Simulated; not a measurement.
# ZnSe: a line through an energy map

How does the energy of ZnSe (P4/nmm, No. 129; 4 atoms in the cell) vary with lattice constant a (and b), at lattice constant c = 5.887 Å?

Computed with an electronic-structure code (DFT LDA, scalar-relativistic, plane waves, PAW, unless a step's input says otherwise).

1 further run of the same task is left out (set aside as unsound or not needed).

## Step 1: The structure to begin with

Symmetry: P4/nmm, No. 129, tetragonal system. The conventional cell has a = 3.983 Å, b = 3.983 Å, c = 5.256 Å, α = 90.00°, β = 90.00°, γ = 90.00°. Zn (site symmetry -4m2) is surrounded by 4 Se at 2.48 Å and 4 Zn at 2.82 Å. Se (site symmetry 4mm) is surrounded by 4 Zn at 2.48 Å.

Structure file:

```cif
data_structure
_symmetry_space_group_name_H-M 'P4/nmm:1'
_symmetry_Int_Tables_number 129
_cell_length_a 3.9828
_cell_length_b 3.9828
_cell_length_c 5.2564
_cell_angle_alpha 90.000
_cell_angle_beta 90.000
_cell_angle_gamma 90.000
_cell_volume 83.38
loop_
_atom_site_label
_atom_site_type_symbol
_atom_site_symmetry_multiplicity
_atom_site_Wyckoff_symbol
_atom_site_fract_x
_atom_site_fract_y
_atom_site_fract_z
_atom_site_occupancy
Zn1 Zn 2 a 0.00000 0.00000 0.00000 1
Se1 Se 2 c 0.00000 0.50000 0.27967 1
```

It goes back to an entry of the Materials Project, which need not be the stable form.

It is the result of an earlier relaxation at this level (volume 20.85 Å³/atom; gap on the mesh: 1.56 eV).

## Step 2: What is varied

The energy is mapped over the lattice constants a and c of the conventional cell.

First coordinate, lattice constant a (and b): 5 values from 3.704 to 4.262 Å. Second coordinate, lattice constant c: 5 values from 4.626 to 5.887 Å.

Nothing else is relaxed (fractional coordinates fixed). Energies count from the relaxed crystal. Points are written as (first, second).

## Step 3: Point (3.704 Å, 5.887 Å)

Input file input.yaml:

```yaml
crystal:
  lattice:
    - [3.704, 0.0, 0.0]
    - [0.0, 3.704, 0.0]
    - [0.0, 0.0, 5.8872]
  atoms:
    - { symbol: Zn, position: [0.0, 0.0, 0.0] }
    - { symbol: Zn, position: [0.5, 0.5, 0.0] }
    - { symbol: Se, position: [0.0, 0.5, 0.2796655406] }
    - { symbol: Se, position: [0.5, 0.0, 0.7203344594] }
basis:
  ecutwfc: 520.0
kpoints:
  mp_grid: { grid: [8, 8, 6] }
hamiltonian:
  xc: lda
scf:
  occupations: { method: gaussian, width: 0.05 }
output:
  forces: true
  stress: true
  eigenvalues: true
```

The run is started by

```console
> dft run input.yaml --threads 1 --pin off --max-ram 2048MiB --backend cpu --events-out ev --progress --plain --runs-dir out
```

The program printed, shortened:

```text
Warning: RAYON_NUM_THREADS=1 ignored (pool sized by the plan → 1); use --threads N
[...]
Pseudopotentials: kind: paw
Pseudopotential: Zn, paw, valence charge 12, recommended cutoff 420 eV (normal), Zn.paw
Pseudopotential: Se, paw, valence charge 16, recommended cutoff 420 eV (normal), Se.paw
Functional definition: SPW92
[...]
Crystal: 4 atoms, lattice volume = 80.770 Å³
Basis set: ecut = 520 eV, 2165 PW (Γ)
Bands: 34, of which v1, the nominal top of the filled ones, is band 28 counted from 1 (27 counted from 0)
Symmetry: 16 space group operations
Space group: P4/nmm (ITA 129), of the structure as read, at distance tolerance 4.3e-5 Å
k-points: 60 of 384
[...]
SCF iter   1: F=—  HF=-17260.684122 eV  |F-HF|=—  |Δ(HF+E_count)|=         —  Δρ=4.56e-3  dr2=8.61e-3  ethr=1.77e-3  ⟨swp⟩=6.2  Hψ=8898  notcnv=0
[...]
SCF iter   7: F=-17260.680823 eV  HF=-17260.680823 eV  |F-HF|=1.40e-8  |Δ(HF+E_count)|=   2.35e-7  Δρ=7.09e-6  dr2=6.03e-8  ethr=1.79e-10  ⟨swp⟩=5.8  Hψ=9108  notcnv=0
[...]
SCF converged after 7 iterations
Free energy (F): -17260.680823 eV
[...]
E sigma→0 (E₀):  -17260.680823 eV
Fermi energy:    9.084457 eV
[...]
--- Forces (eV/Å), atoms counted from 1 ---
  atom   1  Zn     0.00000000     0.00000000     0.00000000
  atom   2  Zn     0.00000000     0.00000000     0.00000000
  atom   3  Se     0.00000000     0.00000000    -0.62417124
  atom   4  Se     0.00000000     0.00000000     0.62417124
[...]
--- Stress (GPa, compression-positive) ---
        6.305366       0.000000       0.000000
        0.000000       6.305366       0.000000
        0.000000       0.000000      -4.415641
  P = ⅓ Tr σ = 2.7317 GPa (27.317 kbar)
--- Band table (eV; the first three rows and the last of 60) ---
[...]
```

It took 11 s on 1 thread of Intel Xeon Platinum 8259CL at 2.50GHz (Skylake/Cascade Lake), shared host; peak memory 0.51 GiB.

That is 79 meV/atom from the zero.

## Step 4: Point (3.843 Å, 5.887 Å)

Edit input.yaml of step 3 so:

```diff
@@ -2,4 +2,4 @@
   lattice:
-    - [3.704, 0.0, 0.0]
-    - [0.0, 3.704, 0.0]
+    - [3.8434, 0.0, 0.0]
+    - [0.0, 3.8434, 0.0]
     - [0.0, 0.0, 5.8872]
```

The run is started by

```console
> dft run input.yaml --threads 1 --pin off --max-ram 2048MiB --backend cpu --events-out ev --progress --plain --runs-dir out
```

The program printed, shortened:

```text
Warning: RAYON_NUM_THREADS=1 ignored (pool sized by the plan → 1); use --threads N
[...]
[... 4 set-up lines as earlier in the session ...]
[...]
Crystal: 4 atoms, lattice volume = 86.964 Å³
Basis set: ecut = 520 eV, 2301 PW (Γ)
Bands: 34, of which v1, the nominal top of the filled ones, is band 28 counted from 1 (27 counted from 0)
[... 1 set-up line as earlier in the session ...]
Space group: P4/nmm (ITA 129), of the structure as read, at distance tolerance 4.4e-5 Å
k-points: 60 of 384
[...]
SCF iter   1: F=—  HF=-17260.793593 eV  |F-HF|=—  |Δ(HF+E_count)|=         —  Δρ=4.61e-3  dr2=1.02e-2  ethr=1.77e-3  ⟨swp⟩=6.2  Hψ=8836  notcnv=0
[...]
SCF iter   8: F=-17260.790017 eV  HF=-17260.790017 eV  |F-HF|=1.89e-8  |Δ(HF+E_count)|=   1.47e-9  Δρ=2.85e-6  dr2=1.74e-8  ethr=1.79e-10  ⟨swp⟩=6.8  Hψ=8220  notcnv=0
[...]
SCF converged after 8 iterations
Free energy (F): -17260.790017 eV
[...]
E sigma→0 (E₀):  -17260.790017 eV
Fermi energy:    7.914593 eV
[...]
--- Forces (eV/Å), atoms counted from 1 ---
  atom   1  Zn     0.00000000     0.00000000     0.00000000
  atom   2  Zn     0.00000000     0.00000000     0.00000000
  atom   3  Se    -0.00000000     0.00000000    -1.12240172
  atom   4  Se    -0.00000000     0.00000000     1.12240172
[...]
--- Stress (GPa, compression-positive) ---
       -0.223621       0.000000       0.000000
        0.000000      -0.223621       0.000000
        0.000000       0.000000      -7.601740
  P = ⅓ Tr σ = -2.6830 GPa (-26.830 kbar)
--- Band table (eV; the first three rows and the last of 60) ---
[...]
```

Wall time 11 s (1 thread of Intel Xeon Platinum 8259CL at 2.50GHz (Skylake/Cascade Lake), shared host); peak memory 0.52 GiB.

That is 52 meV/atom from the zero.

## Step 5: The run at (3.983 Å, 5.887 Å)

Edit input.yaml of step 4 so:

```diff
@@ -2,4 +2,4 @@
   lattice:
-    - [3.8434, 0.0, 0.0]
-    - [0.0, 3.8434, 0.0]
+    - [3.9827722569, 0.0, 0.0]
+    - [0.0, 3.9827722569, 0.0]
     - [0.0, 0.0, 5.8872]
```

The run is started by

```console
> dft run input.yaml --threads 1 --pin off --max-ram 2048MiB --backend cpu --events-out ev --progress --plain --runs-dir out
```

The program printed, shortened:

```text
Warning: RAYON_NUM_THREADS=1 ignored (pool sized by the plan → 1); use --threads N
[...]
[... 4 set-up lines as earlier in the session ...]
[...]
Crystal: 4 atoms, lattice volume = 93.386 Å³
Basis set: ecut = 520 eV, 2549 PW (Γ)
Bands: 34, of which v1, the nominal top of the filled ones, is band 28 counted from 1 (27 counted from 0)
[... 1 set-up line as earlier in the session ...]
Space group: P4/nmm (ITA 129), of the structure as read, at distance tolerance 4.5e-5 Å
k-points: 60 of 384
[...]
SCF iter   1: F=—  HF=-17260.687569 eV  |F-HF|=—  |Δ(HF+E_count)|=         —  Δρ=4.62e-3  dr2=1.09e-2  ethr=1.77e-3  ⟨swp⟩=6.1  Hψ=8690  notcnv=0
[...]
SCF iter   7: F=-17260.684118 eV  HF=-17260.684118 eV  |F-HF|=6.23e-9  |Δ(HF+E_count)|=   5.11e-7  Δρ=7.40e-6  dr2=6.43e-8  ethr=1.79e-10  ⟨swp⟩=5.6  Hψ=9235  notcnv=0
[...]
SCF converged after 7 iterations
Free energy (F): -17260.684118 eV
[...]
E sigma→0 (E₀):  -17260.684118 eV
Fermi energy:    6.872467 eV
[...]
--- Forces (eV/Å), atoms counted from 1 ---
  atom   1  Zn     0.00000000     0.00000000    -0.00000000
  atom   2  Zn     0.00000000     0.00000000     0.00000000
  atom   3  Se     0.00000000     0.00000000    -1.49677999
  atom   4  Se     0.00000000     0.00000000     1.49677999
[...]
--- Stress (GPa, compression-positive) ---
       -4.755072       0.000000       0.000000
        0.000000      -4.755072       0.000000
        0.000000       0.000000      -9.568979
  P = ⅓ Tr σ = -6.3597 GPa (-63.597 kbar)
--- Band table (eV; the first three rows and the last of 60) ---
[...]
```

It took 14 s on 1 thread of Intel Xeon Platinum 8259CL at 2.50GHz (Skylake/Cascade Lake), shared host; peak memory 0.5 GiB.

On the map this point reads 78 meV/atom.

## Step 6: Point (4.122 Å, 5.887 Å)

Edit input.yaml of step 5 so:

```diff
@@ -2,4 +2,4 @@
   lattice:
-    - [3.9827722569, 0.0, 0.0]
-    - [0.0, 3.9827722569, 0.0]
+    - [4.1222, 0.0, 0.0]
+    - [0.0, 4.1222, 0.0]
     - [0.0, 0.0, 5.8872]
```

The run is started by

```console
> dft run input.yaml --threads 1 --pin off --max-ram 2048MiB --backend cpu --events-out ev --progress --plain --runs-dir out
```

The program printed, shortened:

```text
Warning: RAYON_NUM_THREADS=1 ignored (pool sized by the plan → 1); use --threads N
[...]
[... 4 set-up lines as earlier in the session ...]
[...]
Crystal: 4 atoms, lattice volume = 100.038 Å³
Basis set: ecut = 520 eV, 2725 PW (Γ)
Bands: 34, of which v1, the nominal top of the filled ones, is band 28 counted from 1 (27 counted from 0)
[... 1 set-up line as earlier in the session ...]
Space group: P4/nmm (ITA 129), of the structure as read, at distance tolerance 4.6e-5 Å
k-points: 60 of 384
[...]
SCF iter   1: F=—  HF=-17260.421073 eV  |F-HF|=—  |Δ(HF+E_count)|=         —  Δρ=4.61e-3  dr2=1.17e-2  ethr=1.77e-3  ⟨swp⟩=6.0  Hψ=8661  notcnv=0
[...]
SCF iter   7: F=-17260.417612 eV  HF=-17260.417612 eV  |F-HF|=1.53e-8  |Δ(HF+E_count)|=   6.88e-7  Δρ=7.56e-6  dr2=8.43e-8  ethr=1.79e-10  ⟨swp⟩=5.6  Hψ=9288  notcnv=0
[...]
SCF converged after 7 iterations
Free energy (F): -17260.417612 eV
[...]
E sigma→0 (E₀):  -17260.417612 eV
Fermi energy:    5.940882 eV
[...]
--- Forces (eV/Å), atoms counted from 1 ---
  atom   1  Zn     0.00000000     0.00000000     0.00000000
  atom   2  Zn     0.00000000     0.00000000    -0.00000000
  atom   3  Se     0.00000000     0.00000000    -1.77088828
  atom   4  Se     0.00000000     0.00000000     1.77088828
[...]
--- Stress (GPa, compression-positive) ---
       -7.862643       0.000000       0.000000
        0.000000      -7.862643       0.000000
        0.000000       0.000000     -10.667985
  P = ⅓ Tr σ = -8.7978 GPa (-87.978 kbar)
--- Band table (eV; the first three rows and the last of 60) ---
[...]
```

Wall time 13 s (1 thread of Intel Xeon Platinum 8259CL at 2.50GHz (Skylake/Cascade Lake), shared host); peak memory 0.55 GiB.

On the map this point reads 145 meV/atom.

## Step 7: The run at (4.262 Å, 5.887 Å)

Edit input.yaml of step 6 so:

```diff
@@ -2,4 +2,4 @@
   lattice:
-    - [4.1222, 0.0, 0.0]
-    - [0.0, 4.1222, 0.0]
+    - [4.2616, 0.0, 0.0]
+    - [0.0, 4.2616, 0.0]
     - [0.0, 0.0, 5.8872]
```

The run is started by

```console
> dft run input.yaml --threads 1 --pin off --max-ram 2048MiB --backend cpu --events-out ev --progress --plain --runs-dir out
```

The program printed, shortened:

```text
Warning: RAYON_NUM_THREADS=1 ignored (pool sized by the plan → 1); use --threads N
[...]
[... 4 set-up lines as earlier in the session ...]
[...]
Crystal: 4 atoms, lattice volume = 106.919 Å³
Basis set: ecut = 520 eV, 2893 PW (Γ)
Bands: 34, of which v1, the nominal top of the filled ones, is band 28 counted from 1 (27 counted from 0)
[... 1 set-up line as earlier in the session ...]
Space group: P4/nmm (ITA 129), of the structure as read, at distance tolerance 4.7e-5 Å
k-points: 60 of 384
[...]
SCF iter   1: F=—  HF=-17260.035452 eV  |F-HF|=—  |Δ(HF+E_count)|=         —  Δρ=4.50e-3  dr2=1.20e-2  ethr=1.77e-3  ⟨swp⟩=6.0  Hψ=8655  notcnv=0
[...]
SCF iter   7: F=-17260.031968 eV  HF=-17260.031968 eV  |F-HF|=1.59e-8  |Δ(HF+E_count)|=   7.84e-7  Δρ=7.23e-6  dr2=9.82e-8  ethr=1.79e-10  ⟨swp⟩=5.6  Hψ=9186  notcnv=0
[...]
SCF converged after 7 iterations
Free energy (F): -17260.031968 eV
[...]
E sigma→0 (E₀):  -17260.031968 eV
Fermi energy:    5.106089 eV
[...]
--- Forces (eV/Å), atoms counted from 1 ---
  atom   1  Zn     0.00000000     0.00000000     0.00000000
  atom   2  Zn     0.00000000     0.00000000    -0.00000000
  atom   3  Se    -0.00000000     0.00000000    -1.96373321
  atom   4  Se    -0.00000000     0.00000000     1.96373321
[...]
--- Stress (GPa, compression-positive) ---
       -9.940510       0.000000       0.000000
        0.000000      -9.940510       0.000000
        0.000000       0.000000     -11.152292
  P = ⅓ Tr σ = -10.3444 GPa (-103.444 kbar)
--- Band table (eV; the first three rows and the last of 60) ---
[...]
```

It took 15 s on 1 thread of Intel Xeon Platinum 8259CL at 2.50GHz (Skylake/Cascade Lake), shared host; peak memory 0.55 GiB.

That is 241 meV/atom from the zero.

## Step 8: What came out

| lattice constant a (and b) (Å) | step | energy (meV/atom) | slope (meV/atom per Å) | pressure (GPa) | band gap on the k-mesh (eV) | largest force on an atom (eV/Å) |
| --- | --- | --- | --- | --- | --- | --- |
| 3.704 | 3 | 79 | −429 | 2.7 | 1.262 | 0.62 |
| 3.843 | 4 | 52 | 16 | −2.7 | 1.236 | 1.12 |
| 3.983 | 5 | 78 | 348 | −6.4 | 1.200 | 1.50 |
| 4.122 | 6 | 145 | 595 | −8.8 | 1.155 | 1.77 |
| 4.262 | 7 | 241 | 778 | −10.3 | 1.105 | 1.96 |

Energies count from the relaxed crystal. Slopes come from the forces (and the stress, where the cell changes), not from differences of energies.

What this shows: The lowest point of the line is at 3.843 Å, 52 meV/atom from the zero. Energies and slopes round the minimum, fitted together, put the minimum at 3.8378 Å, with a curvature of about 2800 meV/atom per Å². The highest point computed, at 4.262 Å, lies 190 meV/atom above the lowest. This is one cut through a surface in two coordinates; the map's lowest point lies off it. A rigid map gives upper bounds: relaxing the other coordinates can only lower a point.

The gaps are Kohn-Sham values of a semilocal functional, not quasiparticle or optical gaps. Such gaps usually fall short of the measured ones.
